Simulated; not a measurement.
# RbB2Ru: from a guess to a relaxed structure, part 3 of 3

The task: take a trial cell of RbB2Ru to zero force and stress.

DFT PBE, scalar-relativistic, plane waves, PAW. The steps go on from the part before.

**6. Full relaxation**

The end of the coarse run is made exact in the group found at a tolerance of 0.06 Å and reduced to its primitive cell.

input.yaml

```yaml
crystal:
  lattice:
    - [2.9118947323, 0.0, 0.0]
    - [0.0, 2.9118947323, 0.0]
    - [0.0, 0.0, 6.9396262445]
  atoms:
    - { symbol: Rb, position: [0.0, 0.0, 0.5] }
    - { symbol: B, position: [0.5, 0.5, 0.1376358779] }
    - { symbol: B, position: [0.5, 0.5, 0.8623641221] }
    - { symbol: Ru, position: [0.0, 0.0, 0.0] }
basis:
  ecutwfc: 420
kpoints:
  mp_grid: { grid: [16, 16, 8] }
hamiltonian:
  xc: pbe
scf:
  occupations: { method: gaussian, width: 0.1 }
output:
  forces: true
  stress: true
  eigenvalues: true
relax:
  adjacent_minimum: "off"
  f_tol: 0.01
  max_steps: 80
  cell: { stress_tol: 0.05 }
```

Started as:

```console
> dft run input.yaml --threads 1 --pin off --max-ram 2560MiB --backend cpu --events-out ev --progress --plain --runs-dir out
```

What it wrote:

```text
Warning: RAYON_NUM_THREADS=1 ignored (pool sized by the plan → 1); use --threads N
Engine: dft, aarch64-unknown-linux-gnu
Pseudopotentials: kind: paw
Pseudopotential: Rb, paw, valence charge 9, recommended cutoff 420 eV (normal), Rb.paw
Pseudopotential: B, paw, valence charge 3, recommended cutoff 420 eV (normal), B.paw
Pseudopotential: Ru, paw, valence charge 16, recommended cutoff 420 eV (normal), Ru.paw
Functional definition: PBE
  parameter kappa = 0.804
  parameter beta = 0.06672455060314922
  exchange = pbe_x(kappa = kappa, mu = beta*pi^2/3)
  correlation = pbe_c(beta = beta)
Crystal: 4 atoms, lattice volume = 58.842 Å³
Basis set: ecut = 420 eV, 1139 PW (Γ), exchange–correlation on 40×40×96 points (8 copies of the dense FFT grid, shifted against one another)
Bands: 20, of which v1, the nominal top of the filled ones, is band 16 counted from 1 (15 counted from 0)
Symmetry: 16 space group operations
Space group: P4/mmm (ITA 123), of the structure as read, at distance tolerance 3.9e-5 Å
k-points: 225 of 2048
Non-local potential: Rb, projectors of the file, l = 0: 3, l = 1: 2, l = 2: 2
Non-local potential: B, projectors of the file, l = 0: 2, l = 1: 2, l = 2: 1
Non-local potential: Ru, projectors of the file, l = 0: 3, l = 1: 2, l = 2: 2, l = 3: 1
PAW form: soft (Blöchl's): semilocal exchange-correlation on the pseudo side does not see the compensation charge
PAW one-centre angular grid: Rb, 110 points (default); XC on 64 Gauss nodes
PAW one-centre angular grid: B, 110 points (default); XC on 64 Gauss nodes
PAW one-centre angular grid: Ru, 590 points (default); XC on 64 Gauss nodes
Initial density: superposition of atomic densities (neutral atoms: chi_scale 0, normalization atom), corrected by the library's trained network
Initial wavefunctions: pseudopotential atomic-orbital guess
Functional: x = pbe(κ = 0.804, μ = 0.2195149727645171), c = pbe(β = 0.06672455060314922)
SCF iter   1: F=—  HF=-9455.156817 eV  |F-HF|=—  |Δ(HF+E_count)|=         —  Δρ=1.46e-2  dr2=1.78e-1  ethr=1.77e-3  ⟨swp⟩=5.9  Hψ=22866  notcnv=0
preconditioner: auto → Kerker (q_TF=auto, 2.452 Å⁻¹)  [metal: Δε(μ)=0.009 eV  Ē_g=9.092 eV  σ=0.100 eV  W_gap=0.05  n_scr=16 (ndim 8)  ℏωp=22.2 eV  f_vac=0.000  D(μ)=2.26/eV (n_scr^D=16)]
SCF iter   2: F=—  HF=-9455.140667 eV  |F-HF|=—  |Δ(HF+E_count)|=   1.61e-2  Δρ=7.72e-3  dr2=6.52e-2  ethr=5.76e-4  ⟨swp⟩=1.1  Hψ=6312  notcnv=0
SCF iter   3: F=—  HF=-9455.130213 eV  |F-HF|=—  |Δ(HF+E_count)|=   1.05e-2  Δρ=1.28e-3  dr2=3.81e-3  ethr=2.10e-4  ⟨swp⟩=2.0  Hψ=5218  notcnv=0  defer=1
SCF iter   4: F=—  HF=-9455.129545 eV  |F-HF|=—  |Δ(HF+E_count)|=   6.68e-4  Δρ=4.62e-4  dr2=3.40e-4  ethr=1.23e-5  ⟨swp⟩=2.3  Hψ=5800  notcnv=0  defer=1
SCF iter   5: F=—  HF=-9455.129502 eV  |F-HF|=—  |Δ(HF+E_count)|=   4.28e-5  Δρ=1.10e-4  dr2=1.42e-5  ethr=1.10e-6  ⟨swp⟩=2.4  Hψ=6357  notcnv=0  defer=2
SCF iter   6: F=—  HF=-9455.129379 eV  |F-HF|=—  |Δ(HF+E_count)|=   1.23e-4  Δρ=3.53e-5  dr2=1.16e-6  ethr=4.59e-8  ⟨swp⟩=2.1  Hψ=7352  notcnv=0  defer=22
SCF iter   7: F=—  HF=-9455.129379 eV  |F-HF|=—  |Δ(HF+E_count)|=   1.13e-8  Δρ=1.43e-5  dr2=2.08e-7  ethr=3.74e-9  ⟨swp⟩=2.0  Hψ=7031  notcnv=0  defer=22
SCF iter   8: F=-9455.129379 eV  HF=-9455.129379 eV  |F-HF|=2.73e-9  |Δ(HF+E_count)|=   2.04e-8  Δρ=4.47e-6  dr2=1.36e-8  ethr=3.23e-10  ⟨swp⟩=6.2  Hψ=18994  notcnv=0
SCF 1 converged in 8 iterations: F = -9455.129379 eV  dr2 = 1.36e-8
relax step   1: F+E_penalty+E_count = -9455.12937877 eV  Δ(F+E_penalty+E_count) = +0.000e0 eV  max|allowed force component| = 8.202e-2 eV/Å  Δτ_max = 0.0000 Å  P = +0.083 GPa  Ω = 58.842 Å³  (8 SCF iters, dr2 threshold 1.00e-7 eV, accepted)
Crystal: 4 atoms, lattice volume = 59.164 Å³
Initial density: handed on by an earlier stage of this run
Initial wavefunctions: those handed on with the density
iter 1 solved again at ethr=1.38e-5 eV; its pass at ethr=3.10e-3 eV (dr2=4.27e-3 eV) is discarded
SCF iter   1: F=—  HF=-9455.130179 eV  |F-HF|=—  |Δ(HF+E_count)|=         —  Δρ=1.55e-3  dr2=4.34e-3  ethr=1.38e-5  ⟨swp⟩=2.0  Hψ=24459  notcnv=0
preconditioner: auto → Kerker (q_TF=auto, 2.450 Å⁻¹)  [metal: Δε(μ)=0.015 eV  Ē_g=9.071 eV  σ=0.100 eV  W_gap=0.08  n_scr=16 (ndim 8)  ℏωp=22.1 eV  f_vac=0.000  D(μ)=2.50/eV (n_scr^D=18)]
SCF iter   2: F=—  HF=-9455.129822 eV  |F-HF|=—  |Δ(HF+E_count)|=   3.58e-4  Δρ=6.72e-4  dr2=1.30e-3  ethr=1.38e-5  ⟨swp⟩=1.0  Hψ=4500  notcnv=0
SCF iter   3: F=—  HF=-9455.129643 eV  |F-HF|=—  |Δ(HF+E_count)|=   1.78e-4  Δρ=1.90e-4  dr2=1.72e-4  ethr=4.19e-6  ⟨swp⟩=1.0  Hψ=4504  notcnv=0
SCF iter   4: F=—  HF=-9455.129479 eV  |F-HF|=—  |Δ(HF+E_count)|=   1.64e-4  Δρ=7.90e-5  dr2=1.20e-5  ethr=5.56e-7  ⟨swp⟩=1.7  Hψ=4930  notcnv=0
SCF iter   5: F=—  HF=-9455.129475 eV  |F-HF|=—  |Δ(HF+E_count)|=   3.76e-6  Δρ=2.54e-5  dr2=4.05e-7  ethr=3.89e-8  ⟨swp⟩=2.0  Hψ=6228  notcnv=0
SCF iter   6: F=-9455.129475 eV  HF=-9455.129475 eV  |F-HF|=4.77e-10  |Δ(HF+E_count)|=   1.40e-8  Δρ=6.60e-6  dr2=2.32e-8  ethr=1.29e-9  ⟨swp⟩=5.4  Hψ=18619  notcnv=0
SCF 2 converged in 6 iterations: F = -9455.129475 eV  dr2 = 2.32e-8
relax step   2: F+E_penalty+E_count = -9455.12947515 eV  Δ(F+E_penalty+E_count) = -9.639e-5 eV  max|allowed force component| = 2.773e-2 eV/Å  Δτ_max = 0.0065 Å  P = -0.231 GPa  Ω = 59.164 Å³  energy of the carried Pulay correction = -1.768e-4 eV  (6 SCF iters, dr2 threshold 4.00e-7 eV, accepted)
Crystal: 4 atoms, lattice volume = 59.047 Å³
iter 1 solved again at ethr=2.96e-6 eV; its pass at ethr=3.10e-3 eV (dr2=9.16e-4 eV) is discarded
SCF iter   1: F=—  HF=-9455.130143 eV  |F-HF|=—  |Δ(HF+E_count)|=         —  Δρ=8.66e-4  dr2=8.83e-4  ethr=2.96e-6  ⟨swp⟩=2.0  Hψ=24699  notcnv=0
preconditioner: auto → Kerker (q_TF=auto, 2.450 Å⁻¹)  [metal: Δε(μ)=0.002 eV  Ē_g=9.071 eV  σ=0.100 eV  W_gap=0.01  n_scr=16 (ndim 8)  ℏωp=22.1 eV  f_vac=0.000  D(μ)=2.47/eV (n_scr^D=18)]
SCF iter   2: F=—  HF=-9455.130054 eV  |F-HF|=—  |Δ(HF+E_count)|=   8.87e-5  Δρ=3.39e-4  dr2=1.67e-4  ethr=2.85e-6  ⟨swp⟩=1.0  Hψ=4500  notcnv=0
SCF iter   3: F=—  HF=-9455.129898 eV  |F-HF|=—  |Δ(HF+E_count)|=   1.56e-4  Δρ=9.26e-5  dr2=1.46e-5  ethr=5.39e-7  ⟨swp⟩=2.0  Hψ=4725  notcnv=0
SCF iter   4: F=—  HF=-9455.129896 eV  |F-HF|=—  |Δ(HF+E_count)|=   2.65e-6  Δρ=2.75e-5  dr2=1.20e-6  ethr=4.72e-8  ⟨swp⟩=1.6  Hψ=4754  notcnv=0
iter 5 did not close the SCF: its close was put off for the readings that it lacked (scf_convergence_deferred on its scf_iter line)
SCF iter   5: F=-9455.129895 eV  HF=-9455.129895 eV  |F-HF|=1.52e-7  |Δ(HF+E_count)|=   3.06e-7  Δρ=8.71e-6  dr2=1.88e-7  ethr=3.86e-9  ⟨swp⟩=2.1  Hψ=6215  notcnv=0
SCF iter   6: F=-9455.129895 eV  HF=-9455.129895 eV  |F-HF|=5.32e-9  |Δ(HF+E_count)|=   3.89e-8  Δρ=3.08e-6  dr2=1.00e-8  ethr=6.05e-10  ⟨swp⟩=3.1  Hψ=16725  notcnv=0
SCF 3 converged in 6 iterations: F = -9455.129895 eV  dr2 = 1.00e-8
relax step   3: F+E_penalty+E_count = -9455.12989520 eV  Δ(F+E_penalty+E_count) = -4.200e-4 eV  max|allowed force component| = 1.923e-2 eV/Å  Δτ_max = 0.0005 Å  P = -0.080 GPa  Ω = 59.047 Å³  energy of the carried Pulay correction = -1.130e-4 eV  (6 SCF iters, dr2 threshold 4.00e-7 eV, accepted)
Crystal: 4 atoms, lattice volume = 58.950 Å³
iter 1 solved again at ethr=1.67e-6 eV; its pass at ethr=3.10e-3 eV (dr2=5.18e-4 eV) is discarded
SCF iter   1: F=—  HF=-9455.130120 eV  |F-HF|=—  |Δ(HF+E_count)|=         —  Δρ=7.07e-4  dr2=5.28e-4  ethr=1.67e-6  ⟨swp⟩=1.0  Hψ=21009  notcnv=0
preconditioner: auto → Kerker (q_TF=auto, 2.451 Å⁻¹)  [metal: Δε(μ)=0.002 eV  Ē_g=9.081 eV  σ=0.100 eV  W_gap=0.01  n_scr=16 (ndim 8)  ℏωp=22.2 eV  f_vac=0.000  D(μ)=2.51/eV (n_scr^D=18)]
SCF iter   2: F=—  HF=-9455.130057 eV  |F-HF|=—  |Δ(HF+E_count)|=   6.26e-5  Δρ=3.16e-4  dr2=1.12e-4  ethr=1.67e-6  ⟨swp⟩=1.0  Hψ=4500  notcnv=0
SCF iter   3: F=—  HF=-9455.130039 eV  |F-HF|=—  |Δ(HF+E_count)|=   1.86e-5  Δρ=5.48e-5  dr2=3.23e-6  ethr=3.63e-7  ⟨swp⟩=1.9  Hψ=4924  notcnv=0
SCF iter   4: F=—  HF=-9455.129912 eV  |F-HF|=—  |Δ(HF+E_count)|=   1.27e-4  Δρ=1.76e-5  dr2=7.17e-7  ethr=1.04e-8  ⟨swp⟩=2.1  Hψ=7678  notcnv=0
SCF iter   5: F=—  HF=-9455.129912 eV  |F-HF|=—  |Δ(HF+E_count)|=   5.15e-8  Δρ=8.49e-6  dr2=1.04e-7  ethr=2.31e-9  ⟨swp⟩=1.8  Hψ=5086  notcnv=0
SCF iter   6: F=-9455.129912 eV  HF=-9455.129912 eV  |F-HF|=1.18e-9  |Δ(HF+E_count)|=   2.87e-8  Δρ=2.32e-6  dr2=3.66e-9  ethr=2.36e-10  ⟨swp⟩=4.3  Hψ=15140  notcnv=0
the search or the solves at the SCF's close seem to have found levels that the self-consistency loop had missed (the run counts 1). By its estimate they hold under 1e-12 electrons; where the run keeps them, the occupations were computed again with them
SCF 4 converged in 6 iterations: F = -9455.129912 eV  dr2 = 3.66e-9
relax step   4: F+E_penalty+E_count = -9455.12991216 eV  Δ(F+E_penalty+E_count) = -1.696e-5 eV  max|allowed force component| = 2.203e-2 eV/Å  Δτ_max = 0.0018 Å  P = +0.204 GPa  Ω = 58.950 Å³  energy of the carried Pulay correction = -5.925e-5 eV  (6 SCF iters, dr2 threshold 7.32e-8 eV, rejected (line search))
Crystal: 4 atoms, lattice volume = 59.032 Å³
iter 1 solved again at ethr=9.94e-7 eV; its pass at ethr=3.10e-3 eV (dr2=3.08e-4 eV) is discarded
SCF iter   1: F=—  HF=-9455.130111 eV  |F-HF|=—  |Δ(HF+E_count)|=         —  Δρ=5.21e-4  dr2=3.17e-4  ethr=9.94e-7  ⟨swp⟩=1.0  Hψ=21005  notcnv=0
preconditioner: auto → Kerker (q_TF=auto, 2.451 Å⁻¹)  [metal: Δε(μ)=0.008 eV  Ē_g=9.073 eV  σ=0.100 eV  W_gap=0.05  n_scr=16 (ndim 8)  ℏωp=22.1 eV  f_vac=0.000  D(μ)=2.52/eV (n_scr^D=18)]
SCF iter   2: F=—  HF=-9455.130078 eV  |F-HF|=—  |Δ(HF+E_count)|=   3.28e-5  Δρ=2.31e-4  dr2=7.21e-5  ethr=9.94e-7  ⟨swp⟩=1.0  Hψ=4500  notcnv=0
SCF iter   3: F=—  HF=-9455.129940 eV  |F-HF|=—  |Δ(HF+E_count)|=   1.37e-4  Δρ=4.44e-5  dr2=3.83e-6  ethr=2.33e-7  ⟨swp⟩=2.1  Hψ=5679  notcnv=0
SCF iter   4: F=—  HF=-9455.129938 eV  |F-HF|=—  |Δ(HF+E_count)|=   2.46e-6  Δρ=1.54e-5  dr2=7.18e-7  ethr=1.24e-8  ⟨swp⟩=2.2  Hψ=6461  notcnv=0
SCF iter   5: F=—  HF=-9455.129937 eV  |F-HF|=—  |Δ(HF+E_count)|=   7.44e-7  Δρ=8.57e-6  dr2=7.52e-8  ethr=2.32e-9  ⟨swp⟩=1.9  Hψ=5062  notcnv=0
SCF iter   6: F=—  HF=-9455.129937 eV  |F-HF|=—  |Δ(HF+E_count)|=   1.64e-8  Δρ=1.70e-6  dr2=1.40e-9  ethr=2.43e-10  ⟨swp⟩=2.0  Hψ=6008  notcnv=0
SCF iter   7: F=—  HF=-9455.129937 eV  |F-HF|=—  |Δ(HF+E_count)|=  2.47e-10  Δρ=4.42e-7  dr2=1.16e-10  ethr=4.52e-12  ⟨swp⟩=2.1  Hψ=7028  notcnv=0
SCF iter   8: F=-9455.129937 eV  HF=-9455.129937 eV  |F-HF|=1.82e-12  |Δ(HF+E_count)|=  1.64e-11  Δρ=9.78e-8  dr2=1.08e-11  ethr=1.00e-12  ⟨swp⟩=4.3  Hψ=15191  notcnv=0
SCF 5 converged in 8 iterations: F = -9455.129937 eV  dr2 = 1.08e-11
relax step   5: F+E_penalty+E_count = -9455.12993712 eV  Δ(F+E_penalty+E_count) = -4.193e-5 eV  max|allowed force component| = 5.158e-3 eV/Å  Δτ_max = 0.0008 Å  P = -0.019 GPa  Ω = 59.032 Å³  energy of the carried Pulay correction = -1.047e-4 eV  (8 SCF iters, accepted)
Crystal: 4 atoms, lattice volume = 59.024 Å³
iter 1 solved again at ethr=4.66e-8 eV; its pass at ethr=3.10e-3 eV (dr2=1.45e-5 eV) is discarded
SCF iter   1: F=—  HF=-9455.130080 eV  |F-HF|=—  |Δ(HF+E_count)|=         —  Δρ=1.31e-4  dr2=1.42e-5  ethr=4.66e-8  ⟨swp⟩=2.0  Hψ=24634  notcnv=0
preconditioner: auto → Kerker (q_TF=auto, 2.451 Å⁻¹)  [metal: Δε(μ)=0.004 eV  Ē_g=9.072 eV  σ=0.100 eV  W_gap=0.02  n_scr=16 (ndim 8)  ℏωp=22.1 eV  f_vac=0.000  D(μ)=2.53/eV (n_scr^D=18)]
SCF iter   2: F=—  HF=-9455.129950 eV  |F-HF|=—  |Δ(HF+E_count)|=   1.30e-4  Δρ=5.67e-5  dr2=2.63e-6  ethr=4.59e-8  ⟨swp⟩=2.3  Hψ=6106  notcnv=0
SCF iter   3: F=—  HF=-9455.129949 eV  |F-HF|=—  |Δ(HF+E_count)|=   6.19e-7  Δρ=1.19e-5  dr2=1.62e-7  ethr=8.49e-9  ⟨swp⟩=1.8  Hψ=5555  notcnv=0
SCF iter   4: F=—  HF=-9455.129949 eV  |F-HF|=—  |Δ(HF+E_count)|=   4.48e-8  Δρ=3.13e-6  dr2=2.86e-8  ethr=5.23e-10  ⟨swp⟩=2.1  Hψ=7201  notcnv=0
iter 5 did not close the SCF: its close was put off for the readings that it lacked (scf_convergence_deferred on its scf_iter line)
SCF iter   5: F=-9455.129949 eV  HF=-9455.129949 eV  |F-HF|=3.73e-9  |Δ(HF+E_count)|=   4.65e-9  Δρ=1.33e-6  dr2=4.62e-9  ethr=9.22e-11  ⟨swp⟩=1.6  Hψ=4924  notcnv=0
SCF iter   6: F=-9455.129949 eV  HF=-9455.129949 eV  |F-HF|=6.37e-11  |Δ(HF+E_count)|=  9.35e-10  Δρ=3.42e-7  dr2=1.06e-10  ethr=1.49e-11  ⟨swp⟩=2.7  Hψ=15591  notcnv=0
SCF 6 converged in 6 iterations: F = -9455.129949 eV  dr2 = 1.06e-10
relax step   6: F+E_penalty+E_count = -9455.12994938 eV  Δ(F+E_penalty+E_count) = -1.225e-5 eV  max|allowed force component| = 6.724e-5 eV/Å  Δτ_max = 0.0003 Å  P = +0.001 GPa  Ω = 59.024 Å³  energy of the carried Pulay correction = -9.999e-5 eV  (6 SCF iters, dr2 threshold 1.48e-8 eV, accepted)
Initial wavefunctions: pseudopotential atomic-orbital guess (no wavefunctions were taken with the density)
iter 1 solved again at ethr=7.08e-7 eV; its pass at ethr=3.10e-3 eV (dr2=2.19e-4 eV) is discarded
SCF iter   1: F=—  HF=-9455.130190 eV  |F-HF|=—  |Δ(HF+E_count)|=         —  Δρ=1.01e-5  dr2=1.50e-8  ethr=7.08e-7  ⟨swp⟩=3.2  Hψ=35038  notcnv=0
eigensolver tolerance schedule: the retry pair's looser diagonalisation over-reported the residual by 14669.06 of it (diagonalisation noise at an unbounded share of the residual, at the tolerance the schedule requests for it); recorded, not acted on — ethr = c·dr2/N_el stays at c = 1.0e-1
SCF iter   2: F=—  HF=-9455.130062 eV  |F-HF|=—  |Δ(HF+E_count)|=   1.28e-4  Δρ=4.98e-6  dr2=2.82e-9  ethr=4.82e-11  ⟨swp⟩=3.7  Hψ=12243  notcnv=0
SCF iter   3: F=—  HF=-9455.130062 eV  |F-HF|=—  |Δ(HF+E_count)|=   6.89e-9  Δρ=2.93e-6  dr2=1.08e-9  ethr=9.10e-12  ⟨swp⟩=2.3  Hψ=6188  notcnv=0
SCF iter   4: F=—  HF=-9455.130062 eV  |F-HF|=—  |Δ(HF+E_count)|=   3.91e-9  Δρ=5.02e-7  dr2=6.33e-11  ethr=3.47e-12  ⟨swp⟩=2.3  Hψ=7703  notcnv=0
iter 5 did not close the SCF: its close was put off for the readings that it lacked (scf_convergence_deferred on its scf_iter line)
SCF iter   5: F=-9455.130062 eV  HF=-9455.130062 eV  |F-HF|=4.37e-11  |Δ(HF+E_count)|=  1.42e-10  Δρ=2.23e-7  dr2=1.50e-11  ethr=1.00e-12  ⟨swp⟩=1.7  Hψ=4695  notcnv=0
iter 6 did not close the SCF: its close was put off for the readings that it lacked (scf_convergence_deferred on its scf_iter line)
SCF iter   6: F=-9455.130062 eV  HF=-9455.130062 eV  |F-HF|=3.64e-12  |Δ(HF+E_count)|=  3.82e-11  Δρ=8.53e-8  dr2=2.63e-12  ethr=1.00e-12  ⟨swp⟩=1.0  Hψ=4500  notcnv=0
iter 7 did not close the SCF: its close was put off for the readings that it lacked (scf_convergence_deferred on its scf_iter line)
SCF iter   7: F=-9455.130062 eV  HF=-9455.130062 eV  |F-HF|=3.64e-12  |Δ(HF+E_count)|=  3.64e-12  Δρ=3.68e-8  dr2=5.31e-13  ethr=1.00e-12  ⟨swp⟩=1.0  Hψ=4500  notcnv=0
iter 8 did not close the SCF: its close was put off for the readings that it lacked (scf_convergence_deferred on its scf_iter line)
SCF iter   8: F=-9455.130062 eV  HF=-9455.130062 eV  |F-HF|=0.00e0  |Δ(HF+E_count)|=  1.82e-12  Δρ=4.24e-9  dr2=2.76e-14  ethr=1.00e-12  ⟨swp⟩=1.0  Hψ=4500  notcnv=0
SCF iter   9: F=-9455.130062 eV  HF=-9455.130062 eV  |F-HF|=0.00e0  |Δ(HF+E_count)|=    0.00e0  Δρ=1.30e-9  dr2=9.25e-16  ethr=1.00e-12  ⟨swp⟩=1.9  Hψ=10559  notcnv=0
SCF 7 converged in 9 iterations: F = -9455.130062 eV  dr2 = 9.25e-16
relax step   7: F+E_penalty+E_count = -9455.13006194 eV  Δ(F+E_penalty+E_count) = -1.126e-4 eV  max|allowed force component| = 1.161e-4 eV/Å  Δτ_max = 0.0000 Å  P = +0.002 GPa  Ω = 59.024 Å³  stress off target by 9.57e-3 GPa  SCF on the basis re-selected at this cell (its energy is not comparable with the rows above)  (9 SCF iters)
basis re-selected at this cell: Δ(F+E_penalty+E_count) = -1.126e-4 eV, ΔP = +0.002 GPa vs the last step (what re-selecting the basis moved, of the pressure what is left beyond the Pulay correction that the steps carried, after the strain that the cell walked since its last selection, with what the two solves' SCF thresholds leave and, on support functions, any second-order correction that the steps lacked; it is no measure of the basis error at this ecutwfc). This SCF's stress stands 9.57e-3 GPa from its target on what of the cell is left free (relax.cell.stress_tol is 5.00e-2 GPa) and its largest allowed force component is 1.16e-4 eV/Å (relax.f_tol is 1.00e-2 eV/Å): within both
SCF converged after 9 iterations
Free energy (F): -9455.130062 eV
Harris-Foulkes:  -9455.130062 eV  (|F-HF|=0.00e0)
Internal energy: -9455.117411 eV  (E = F + TS)
E sigma→0 (E₀):  -9455.123736 eV
Entropy (-TS):   -0.012651 eV (-3.163 meV/atom)
Fermi energy:    12.182830 eV
--- Per-component energies (eV) ---
  E_band       = -224.267016
  E_kinetic    = 798.350830
  E_local      = -3055.649563  (includes V_loc(G=0)·N_el)
  E_nonlocal   = 541.387463
  E_hartree    = 1103.249863
  E_xc         = -384.346756
  E_vxc        = -451.232226  (∫ρ·V_xc dr)
  E_paw        = -6235.664642  (= ΣΔE_a)
  E_vpaw       = -263.623059  (= ΣTr[D̂ρ^β])
  E_aug_tail   = -0.000187  (compensation charges beyond the density's cutoff)
  E_ewald      = -2222.444419
  E_smearing   = -0.012651  (= −TS)
  E_closure    = 0.000000  (closes the sum)
  Σ components = -9455.130062   (vs F -9455.130062, Δ=0.00e0)
--- Forces (eV/Å), atoms counted from 1 ---
  atom   1  Rb    -0.00000000     0.00000000     0.00000000
  atom   2  B     -0.00000000    -0.00000000    -0.00011609
  atom   3  B      0.00000000     0.00000000     0.00011609
  atom   4  Ru    -0.00000000     0.00000000     0.00000000
  max |Σ_I F_I| component: 1.36e-20 eV/Å
--- Stress (GPa, compression-positive) ---
        0.007944       0.000000      -0.000000
        0.000000       0.007944       0.000000
       -0.000000       0.000000      -0.009569
  P = ⅓ Tr σ = 0.0021 GPa (0.021 kbar)
--- Band table (eV; the first three rows and the last of 225) ---
  k-point 0: bands = ["-61.2542", "-31.3734", "-31.3734", "-30.8188", "-16.3617", "-0.4888", "0.1749", "1.5636", "1.5636", "6.7504", "7.1288", "7.1898", "9.8339", "9.8339", "10.6492", "12.6891", "13.6438", "13.6438", "15.5681", "15.5747"]
  k-point 1: bands = ["-61.2542", "-31.3734", "-31.3734", "-30.8188", "-16.3617", "-0.5456", "0.2490", "1.5635", "1.5635", "6.5024", "7.1289", "7.4376", "9.8359", "9.8359", "10.6492", "12.7629", "13.6366", "13.6366", "15.3903", "15.5651"]
  k-point 2: bands = ["-61.2542", "-31.3734", "-31.3734", "-30.8189", "-16.3615", "-0.6518", "0.3982", "1.5633", "1.5633", "6.1712", "7.1291", "7.7675", "9.8408", "9.8408", "10.6492", "12.9835", "13.6193", "13.6193", "14.9381", "15.5581"]
  k-point 224: bands = ["-61.2092", "-31.6122", "-31.6122", "-30.7609", "-15.1373", "-1.3834", "-1.3834", "0.9472", "1.7260", "7.1453", "7.1453", "9.0004", "9.0004", "9.8752", "10.9718", "12.2519", "12.5234", "13.7313", "16.3656", "16.7691"]
--- Relaxed structure (6 steps of the walk, 5 accepted, 1 SCFs on fresh bases) ---
  F+E_penalty+E_count = -9455.13006194 eV   max|allowed force component| = 1.161e-4 eV/Å   (the final SCF, on the basis selected at the relaxed cell)
  cell:  # Å, volume = 59.0238 Å³
    - [2.9162330480044156, 1.3967930468620794e-34, -8.506920233792277e-33]
    - [1.3967930468620794e-34, 2.9162330480044156, 9.732493487813199e-34]
    - [-2.0273688557300106e-32, 2.319447419691114e-33, 6.940371740328377]
  atoms:
    - { symbol: Rb, position: [4.581041253024597e-34, -2.554531992345763e-35, 0.5000000000000001] }
    - { symbol: B, position: [0.49999999999999994, 0.49999999999999994, 0.13662238476479552] }
    - { symbol: B, position: [0.49999999999999994, 0.49999999999999994, 0.8633776152352047] }
    - { symbol: Ru, position: [-2.7576673429381064e-34, 1.1012584189505729e-35, 3.319962106543816e-20] }
```

Run time: 74 s. Hardware: 1 thread of Arm Neoverse V2, shared host; peak memory 0.5 GiB.

The steps of the relaxation:

| step | E - E(step 1) (eV/cell) | largest force component (eV/Å) | pressure (GPa) | volume (Å³) |
| --- | --- | --- | --- | --- |
| 1 | 0.0000 | 0.0820 | 0.08 | 58.84 |
| 2 | -0.0001 | 0.0277 | -0.23 | 59.16 |
| 3 | -0.0005 | 0.0192 | -0.08 | 59.05 |
| 4 | -0.0005 | 0.0220 | 0.20 | 58.95 |
| 5 | -0.0006 | 0.0052 | -0.02 | 59.03 |
| 6 | -0.0006 | 0.0001 | 0.00 | 59.02 |
| 7 | -0.0007 | 0.0001 | 0.00 | 59.02 |

Step 1 is the start. Step 7 repeats the geometry before it on a plane-wave basis chosen anew for that cell, so its energy need not be comparable with the rows above. Step 4 was tried and not accepted.

|  | before | after | change |
| --- | --- | --- | --- |
| a (Å) | 2.912 | 2.916 | +0.1 % |
| b (Å) | 2.912 | 2.916 | +0.1 % |
| c (Å) | 6.940 | 6.940 | 0.0 % |
| volume (Å³/atom) | 14.71 | 14.76 | +0.3 % |
| shortest distance (Å) | 1.910 | 1.896 | -0.7 % |
| space group (0.01 Å) | P4/mmm | P4/mmm | same |

The run keeps the 16 symmetry operations of the start, so it could not have lowered the symmetry.

**7. Outcome**

What follows sums up all 3 parts. Changes of volume or cell count from the first structure of part 1.

| quantity | value |
| --- | --- |
| symmetry at the end (tolerance 0.05 Å) | space group P4/mmm (No. 123) |
| conventional cell | a = 2.916 Å, b = 2.916 Å, c = 6.940 Å, α = 90.00°, β = 90.00°, γ = 90.00° |
| volume | 14.76 Å³/atom |
| energy over the elements | +0.69 eV/atom |
| gap on the mesh | none (metal) |

The space group P4/mmm (No. 123) is kept, and the volume per atom shrinks by 19.4 % from the first guess. The formation energy is positive, so the separate elements lie lower. No finished test with a distortion of lower symmetry is shown, so the end may be a saddle point. Other magnetic orders were not searched.
